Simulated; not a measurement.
# BiTe3O2: what a guessed cell relaxes into

Where does this trial cell of BiTe3O2 go when cell and atoms are let free?

Method: DFT PBE, scalar-relativistic, plane waves, PAW.

## (1) The system as given

Symmetry: Cmmm, No. 65, orthorhombic system. The conventional cell has a = 5.861 Å, b = 10.548 Å, c = 4.837 Å, α = 90.00°, β = 90.00°, γ = 90.00°. Around Bi (site symmetry mmm) lie 10 Te at 3.40 to 3.80 Å and 8 O at 3.87 Å. Around Te (site symmetry m2m) lie 4 O at 2.93 Å and 4 Te at 3.06 to 3.30 Å and 3 Bi at 3.40 to 3.48 Å. Around Te (site symmetry mmm) lie 4 O at 3.02 Å and 4 Te at 3.06 Å and 4 Bi at 3.80 Å. O (site symmetry 2/m) is surrounded by 6 Te at 2.93 to 3.02 Å and 2 O at 2.93 Å and 4 Bi at 3.87 Å.

Structure file:

```
Bi Te O
1.0
     2.93052   -5.27403    0.00000
     2.93052    5.27403    0.00000
     0.00000    0.00000    4.83684
Bi Te O
1 3 2
Direct
  0.00000 0.00000 0.00000
  0.67796 0.32204 0.00000
  0.32204 0.67796 0.00000
  0.50000 0.50000 0.50000
  0.50000 0.00000 0.50000
  0.00000 0.50000 0.50000
```

The cell is invented: species swapped into a database cell of LaAl2Ag3 (Cmmm, No. 65), with Bi on the La sites, O on the Al sites and Te on the Ag sites. Lengths come from tabulated atomic sizes and are only a guess.

## (2) The guess as it stands, on a coarse mesh

The input, input.yaml:

```yaml
crystal:
  lattice:
    - [2.93051816, -5.27402726, 0.0]
    - [2.93051816, 5.27402726, 0.0]
    - [0.0, 0.0, 4.83684197]
  atoms:
    - { symbol: Bi, position: [0.0, 0.0, 0.0] }
    - { symbol: Te, position: [0.6779564, 0.3220436, 0.0] }
    - { symbol: Te, position: [0.3220436, 0.6779564, 0.0] }
    - { symbol: Te, position: [0.5, 0.5, 0.5] }
    - { symbol: O, position: [0.5, 0.0, 0.5] }
    - { symbol: O, position: [0.0, 0.5, 0.5] }
basis:
  ecutwfc: 420
kpoints:
  mp_grid: { grid: [4, 4, 4] }
hamiltonian:
  xc: pbe
scf:
  occupations: { method: gaussian, width: 0.1 }
  lower_state_search: "off"
output:
  forces: true
  stress: true
  eigenvalues: true
```

Launch:

```console
$ dft run input.yaml --threads 1 --pin off --max-ram 2560MiB --backend cpu --events-out ev --progress --plain --runs-dir out
```

Output, cut to the lines that bear on the results:

```text
[...]
SCF converged after 7 iterations
Free energy (F): -34462.420452 eV
[...]
E sigma→0 (E₀):  -34462.399268 eV
Entropy (-TS):   -0.042369 eV (-7.061 meV/atom)
Fermi energy:    8.562402 eV
[...]
--- Forces (eV/Å), atoms counted from 1 ---
  atom   1  Bi     0.00000000     0.00000000     0.00000000
  atom   2  Te    -0.00000000    -1.19222840     0.00000000
  atom   3  Te     0.00000000     1.19222840     0.00000000
  atom   4  Te     0.00000000    -0.00000000     0.00000000
  atom   5  O      0.00000000    -0.00000000     0.00000000
  atom   6  O     -0.00000000    -0.00000000     0.00000000
[...]
--- Stress (GPa, compression-positive) ---
       -5.048345      -0.000000       0.000000
       -0.000000      -4.766710       0.000000
        0.000000       0.000000      -9.948166
  P = ⅓ Tr σ = -6.5877 GPa (-65.877 kbar)
--- Band table (eV; the first three rows and the last of 21) ---
[...]
```

It took 15 s on 1 thread of Intel Xeon at 2.50GHz (Skylake/Cascade Lake), shared host; peak memory 0.49 GiB.

From the probe: pressure -6.6 GPa, largest force 1.19 eV/Å, gap on this mesh none (metal). A cheap, loose relaxation comes first.

[end of part 1 of 4]
